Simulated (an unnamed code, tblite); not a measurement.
# [CrF6]3-: which spin state is lowest

Is the quartet the ground state of [CrF6]3-? Other spin states are computed and compared level by level.

The runs use the unnamed code, Gaussian basis; as each input shows.

The runs, in order: doublet, relaxed (GFN1-xTB, GFN2-xTB, PBE0-D4/def2-TZVPD, PBE-D4/def2-TZVPD, r2SCANh-D4/def2-TZVPD, ωB97M-V/def2-TZVPD, B97M-V/def2-TZVPD, ωB97X-V/def2-TZVPD, BHLYP-D4/def2-TZVPD, HF/STO-3G, MP2/def2-TZVPD); the quartet's energies come from earlier runs.

1 further run of the same task is left out (it didn't finish).

## 1. The structure

The geometry is that of the quartet, from an earlier relaxation (PBE-D4/def2-SVPD).

7 atoms, charge -3, spin multiplicity 4.

Atoms are counted from 1 here; the program's logs count them from 0.

Bond lengths: Cr1–F2 2.000 Å, Cr1–F3 2.000 Å, Cr1–F4 2.000 Å, Cr1–F5 1.999 Å, Cr1–F6 2.000 Å, Cr1–F7 2.000 Å. Angles: F2–Cr1–F3 180.0°, F2–Cr1–F4 90.0°, F2–Cr1–F5 90.0°, F2–Cr1–F6 90.0°, F2–Cr1–F7 90.0°, F3–Cr1–F4 90.0°, F3–Cr1–F5 90.0°, F3–Cr1–F6 90.0°, F3–Cr1–F7 90.0°, F4–Cr1–F5 180.0°, F4–Cr1–F6 90.0°, F4–Cr1–F7 90.0°, F5–Cr1–F6 90.0°, F5–Cr1–F7 90.0°, F6–Cr1–F7 180.0°.

Formally the metal is d3. No spin-orbit coupling is included. The ion is computed in the gas phase, without counter-ions or solvent.

## 2. Relaxing the doublet

Input file in.yaml:

```yaml
crystal:
  periodic: [false, false, false]
  atoms:
    - {symbol: Cr, position_ang: [0.000009, -0.000120, -0.000073]}
    - {symbol: F, position_ang: [-0.019443, -0.010325, 1.999648]}
    - {symbol: F, position_ang: [0.019225, 0.010363, -1.999561]}
    - {symbol: F, position_ang: [1.999602, 0.005785, 0.019421]}
    - {symbol: F, position_ang: [-1.999191, -0.005711, -0.019433]}
    - {symbol: F, position_ang: [-0.006100, 1.999782, 0.010131]}
    - {symbol: F, position_ang: [0.005898, -1.999783, -0.010134]}
basis:
  gaussian: {orbitals: def2-SVPD}
total_charge: -3
magnetization: {spin_polarized: true, initial_magnetization: 1}
hamiltonian: {xc: pbe, dispersion: d4}
scf: {lower_state_search: "off"}
output: {orbitals: {seedname: orbitals}}
relax: {f_tol: 0.02, max_steps: 100}
```

Launch:

```sh
> dft run in.yaml --threads 4 --pin off --events-out ev --progress --plain --max-ram 8704MiB
```

Log (excerpt; [...] marks lines left out):

```text
Functional definition: PBE
  name "PBE"
  cite "Perdew, Burke & Ernzerhof, Phys. Rev. Lett. 77, 3865 (1996) doi:10.1103/PhysRevLett.77.3865"
  parent pbe
[...]
1505 factors; their error is unknown
[...]
mean field -44685.62476538 eV, -1642.1664211235 hartree, gradient 3.1e-6 eV, S^2 1.753608; 0 other end points of the search recorded, 0 dependent functions left out
[...]
reference -44685.62481208 eV, -1642.1664228396 hartree; 41, 40 occupied and 131, 132 virtual orbitals, 1505 factors
relax step   1: F+E_penalty+E_count = -44685.81245517 eV  Δ(F+E_penalty+E_count) = +0.000e0 eV  max|allowed force component| = 2.988e-2 eV/Å  Δτ_max = 0.0000 Å  (91 SCF iters, accepted)
[...]
relax step   4: F+E_penalty+E_count = -44685.81264684 eV  Δ(F+E_penalty+E_count) = -1.399e-6 eV  max|allowed force component| = 1.376e-3 eV/Å  Δτ_max = 0.0003 Å  (16 SCF iters, accepted)
[...]
relax step   5: F+E_penalty+E_count = -44685.81264709 eV  Δ(F+E_penalty+E_count) = -2.485e-7 eV  max|allowed force component| = 7.650e-5 eV/Å  Δτ_max = 0.0002 Å  (15 SCF iters, accepted)
Total energy: -44685.81269386 eV, -1642.1733273677 hartree
Atom 0 at     0.000000    -0.000005    -0.000002 Å, force     0.000011     0.000076     0.000051 eV/Å
Atom 1 at    -0.019337    -0.010256     1.996396 Å, force     0.000006     0.000004    -0.000000 eV/Å
Atom 2 at     0.019331     0.010255    -1.996393 Å, force     0.000016    -0.000025    -0.000034 eV/Å
Atom 3 at     1.999336     0.005819     0.019395 Å, force    -0.000031     0.000002    -0.000010 eV/Å
Atom 4 at    -1.999323    -0.005820    -0.019396 Å, force    -0.000023    -0.000022     0.000001 eV/Å
Atom 5 at    -0.005922     1.996479     0.010188 Å, force     0.000023    -0.000001     0.000010 eV/Å
Atom 6 at     0.005915    -1.996480    -0.010189 Å, force    -0.000001    -0.000035    -0.000019 eV/Å
Dipole moment:    -0.000011    -0.000013    -0.000011 e Å
Checks for a lower state left out: stability, starts, cluster_reference, orbital_swaps, neighbouring_geometries, increment
```

Wall time 24 s (4 threads of Intel Xeon at 2.70GHz, shared host).

Step by step:

```csv
step,energy from step 1 (eV),largest force component (eV/Å)
1,0.0000,0.0299
2,-0.0001,0.0164
3,-0.0002,0.0032
4,-0.0002,0.0014
5,-0.0002,0.0001
```

The force was under the threshold of 0.02 eV/Å already at step 2, but the program went on to step 5.

Distances of close pairs at the start and the end, largest changes first:

```csv
bond,before (Å),after (Å),change (Å)
Cr1–F6,2.000,1.997,-0.003
Cr1–F2,2.000,1.997,-0.003
Cr1–F7,2.000,1.997,-0.003
Cr1–F3,2.000,1.997,-0.003
Cr1–F4,2.000,1.999,-0.000
Cr1–F5,1.999,1.999,+0.000
```

## 3. Doublet, first pass, PBE0-D4/def2-SVP

start.molden holds the orbitals of an earlier run on this state, given as this run's starting guess.

Input file in.yaml:

```yaml
crystal:
  periodic: [false, false, false]
  atoms:
    - {symbol: Cr, position_ang: [0.000000, -0.000005, -0.000002]}
    - {symbol: F, position_ang: [-0.019337, -0.010256, 1.996396]}
    - {symbol: F, position_ang: [0.019331, 0.010255, -1.996393]}
    - {symbol: F, position_ang: [1.999336, 0.005819, 0.019395]}
    - {symbol: F, position_ang: [-1.999323, -0.005820, -0.019396]}
    - {symbol: F, position_ang: [-0.005922, 1.996479, 0.010188]}
    - {symbol: F, position_ang: [0.005915, -1.996480, -0.010189]}
basis:
  gaussian: {orbitals: def2-SVP, initial_orbitals: start.molden}
total_charge: -3
magnetization: {spin_polarized: true, initial_magnetization: 1}
hamiltonian: {xc: pbe0, dispersion: d4}
output: {orbitals: {seedname: orbitals}}
```

The command is unchanged.

Log (excerpt; [...] marks lines left out):

```text
Functional definition: PBE0
  name "PBE0"
  cite "Adamo & Barone, J. Chem. Phys. 110, 6158 (1999) doi:10.1063/1.478522"
  cite "Perdew, Burke & Ernzerhof, Phys. Rev. Lett. 77, 3865 (1996) doi:10.1103/PhysRevLett.77.3865"
  parent pbe
[...]
1111 factors; integrals over basis functions are off by at most 3.3e-4 eV
[...]
mean field -44679.39180635 eV, -1641.9373641037 hartree, gradient 5.5e-6 eV, S^2 1.754437; 6 other end points of the search recorded, 0 dependent functions left out
reference -44679.39186187 eV, -1641.9373661442 hartree; 41, 40 occupied and 74, 75 virtual orbitals, 1111 factors
Total energy: -44679.55033291 eV, -1641.9431898473 hartree
```

It took 37 s on 4 threads of Intel Xeon at 2.70GHz, shared host.

Report: HOMO 9.37 eV, LUMO 13.13 eV (over both spins); ⟨S²⟩ 1.754 (pure: 0.75). Doubts: spin contamination, highest occupied level lies above zero.

## 4. Doublet, GFN1-xTB

Tight binding, by tblite at 300 K electronic temperature and without a spin-polarisation term:

```python
tblite.interface.Calculator('GFN1-xTB', numbers, positions, charge=-3, uhf=1).singlepoint()
```

Energy -901.3838 eV.

## 5. Doublet, GFN2-xTB

Tight binding, by tblite at 300 K electronic temperature and without a spin-polarisation term:

```python
tblite.interface.Calculator('GFN2-xTB', numbers, positions, charge=-3, uhf=1).singlepoint()
```

Energy -844.2892 eV.

## 6. Doublet, PBE0-D4/def2-TZVPD

in.yaml, as its differences from that of step 3:

```diff
@@ -11,3 +11,3 @@
 basis:
-  gaussian: {orbitals: def2-SVP, initial_orbitals: start.molden}
+  gaussian: {orbitals: def2-TZVPD, initial_orbitals: start.molden}
 total_charge: -3
@@ -15,2 +15,3 @@
 hamiltonian: {xc: pbe0, dispersion: d4}
+scf: {omitted_lower_state_checks: [starts]}
 output: {orbitals: {seedname: orbitals}}
```

Launched as before.

Log:

```text
Functional definition: PBE0
  name "PBE0"
  cite "Adamo & Barone, J. Chem. Phys. 110, 6158 (1999) doi:10.1063/1.478522"
  cite "Perdew, Burke & Ernzerhof, Phys. Rev. Lett. 77, 3865 (1996) doi:10.1103/PhysRevLett.77.3865"
  parent pbe
  parameter a = 0.25
  parameter kappa = 0.804
  parameter beta = 0.06672455060314922
  exchange = (1 - a)*pbe_x(kappa = kappa, mu = beta*pi^2/3) + a*exact_x
  correlation = pbe_c(beta = beta)
these checks for a lower state are left out or cut short: starts
1678 factors; their error is unknown
mean field evaluation 1: about -44694.4970 eV, gradient 2.1e2 eV
mean field evaluation 2: about -44705.0459 eV, gradient 1.3e1 eV
mean field evaluation 4: about -44707.4915 eV, gradient 3.5e-2 eV
mean field evaluation 8: about -44707.6082 eV, gradient 1.5e-5 eV
mean field -44707.60816692 eV, -1642.9742962292 hartree, gradient 1.9e-6 eV, S^2 1.754110; 0 other end points of the search recorded, 0 dependent functions left out
reference -44707.60820251 eV, -1642.9742975371 hartree; 41, 40 occupied and 247, 248 virtual orbitals, 1678 factors
Total energy: -44707.76667355 eV, -1642.9801212402 hartree
Checks for a lower state left out: starts
```

It took 57 s on 4 threads of Intel Xeon at 2.70GHz, shared host; peak memory 1.9 GiB.

From the report: HOMO 7.32 eV, LUMO 9.71 eV (over both spins); ⟨S²⟩ 1.754 (pure: 0.75). Doubts: spin contamination, highest occupied level lies above zero.

## 7. Doublet, PBE-D4/def2-TZVPD

in.yaml, as its differences from that of step 6:

```diff
@@ -14,3 +14,3 @@
 magnetization: {spin_polarized: true, initial_magnetization: 1}
-hamiltonian: {xc: pbe0, dispersion: d4}
+hamiltonian: {xc: pbe, dispersion: d4}
 scf: {omitted_lower_state_checks: [starts]}
```

Launched as before.

Log:

```text
Functional definition: PBE
  name "PBE"
  cite "Perdew, Burke & Ernzerhof, Phys. Rev. Lett. 77, 3865 (1996) doi:10.1103/PhysRevLett.77.3865"
  parent pbe
  parameter kappa = 0.804
  parameter beta = 0.06672455060314922
  exchange = pbe_x(kappa = kappa, mu = beta*pi^2/3)
  correlation = pbe_c(beta = beta)
these checks for a lower state are left out or cut short: starts
1624 factors; their error is unknown
mean field evaluation 1: about -44707.7724 eV, gradient 1.1e1 eV
mean field evaluation 2: about -44708.2017 eV, gradient 5.8e-1 eV
mean field evaluation 4: about -44708.1847 eV, gradient 1.3e-1 eV
mean field evaluation 8: about -44708.4623 eV, gradient 3.8e-1 eV
mean field evaluation 16: about -44708.4676 eV, gradient 7.4e-1 eV
mean field evaluation 32: about -44708.4799 eV, gradient 2.7e-2 eV
mean field -44708.47989958 eV, -1643.0063318134 hartree, gradient 1.1e-6 eV, S^2 1.758097; 0 other end points of the search recorded, 0 dependent functions left out
reference -44708.47994291 eV, -1643.0063334058 hartree; 41, 40 occupied and 247, 248 virtual orbitals, 1624 factors
Total energy: -44708.66783951 eV, -1643.0132384783 hartree
Checks for a lower state left out: starts
```

It took 97 s on 4 threads of Intel Xeon at 2.70GHz, shared host; peak memory 1.1 GiB.

Report: HOMO 8.21 eV, LUMO 8.14 eV (over both spins; with the spin held, an empty level of the minority spin lies below the top filled one); ⟨S²⟩ 1.758 (pure: 0.75). Doubts: spin contamination, highest occupied level lies above zero.

## 8. Doublet, r2SCANh-D4/def2-TZVPD

in.yaml, as its differences from that of step 7:

```diff
@@ -14,3 +14,3 @@
 magnetization: {spin_polarized: true, initial_magnetization: 1}
-hamiltonian: {xc: pbe, dispersion: d4}
+hamiltonian: {xc: {name: r2SCANh}, dispersion: d4}
 scf: {omitted_lower_state_checks: [starts]}
```

The command is unchanged.

Log (excerpt; [...] marks lines left out):

```text
Functional definition: r2SCANh
  name "r2SCANh"
  cite "Bursch, Neugebauer, Ehlert & Grimme, J. Chem. Phys. 156, 134105 (2022) doi:10.1063/5.0086040"
  cite "Furness, Kaplan, Ning, Perdew & Sun, J. Phys. Chem. Lett. 11, 8208 (2020) doi:10.1021/acs.jpclett.0c02405"
  cite "Furness, Kaplan, Ning, Perdew & Sun, J. Phys. Chem. Lett. 11, 9248 (2020) doi:10.1021/acs.jpclett.0c03077"
  parent r2scan
[...]
1624 factors; their error is unknown
[...]
mean field -44720.81478849 eV, -1643.4596306199 hartree, gradient 3.7e-6 eV, S^2 1.756628; 0 other end points of the search recorded, 0 dependent functions left out
reference -44720.81481189 eV, -1643.4596314800 hartree; 41, 40 occupied and 247, 248 virtual orbitals, 1624 factors
Total energy: -44720.86438221 eV, -1643.4614531556 hartree
Checks for a lower state left out: starts
```

It took 62 s on 4 threads of Intel Xeon at 2.70GHz, shared host; peak memory 2 GiB.

Report: HOMO 8.55 eV, LUMO 9.79 eV (over both spins); ⟨S²⟩ 1.757 (pure: 0.75). Doubts: spin contamination, highest occupied level lies above zero.

[end of part 1 of 2]
